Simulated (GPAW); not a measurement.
Crystal: HfB.

```
Hf B
1.0
     0.00000    2.31000    2.31000
     2.31000    0.00000    2.31000
     2.31000    2.31000    0.00000
Hf B
1 1
Direct
  0.50000 0.50000 0.50000
  0.00000 0.00000 0.00000
```

Base run:

| Quantity | Value |
| --- | --- |
| Program | GPAW 26.7.0 |
| Functional | r2SCAN |
| Potentials or basis | GPAW PAW data sets (gpaw-data 1.2.1) |
| Cutoff | 800 eV |
| Basis | pw |
| k mesh | 10 × 10 × 10 |
| Occupations | fermi-dirac, width 0.05 eV |
| Spin | no spin polarisation |
| Hubbard terms | Hf d U = 2 eV |

Its results: band gap on the k mesh none (metal or under the smearing width); pressure 39.1 GPa.

After a change of settings the same cell gave: band gap on the k mesh none (metal or under the smearing width); pressure 42.9 GPa. Which change was it?
A. hubbard terms from Hf d U = 2 eV to none
B. hubbard terms from Hf d U = 2 eV to Hf d U = 1 eV
C. hubbard terms from Hf d U = 2 eV to Hf d U = 3 eV

C.

Caveats: the pressure on the cell as given is tens of GPa; the PAW data sets were made with another functional, which shifts forces and pressure a little; U without spin polarisation on a metal has little footing; the U is typed as a test and isn't derived for this compound.

Wall time of the runs with 2 atoms in the input: r2SCAN single point, 65 s; r2SCAN+U single point (7 runs), 66 to 77 s each. They ran on one thread of Arm Neoverse V2. This isn't a like-for-like benchmark. The hosts were shared with other jobs.
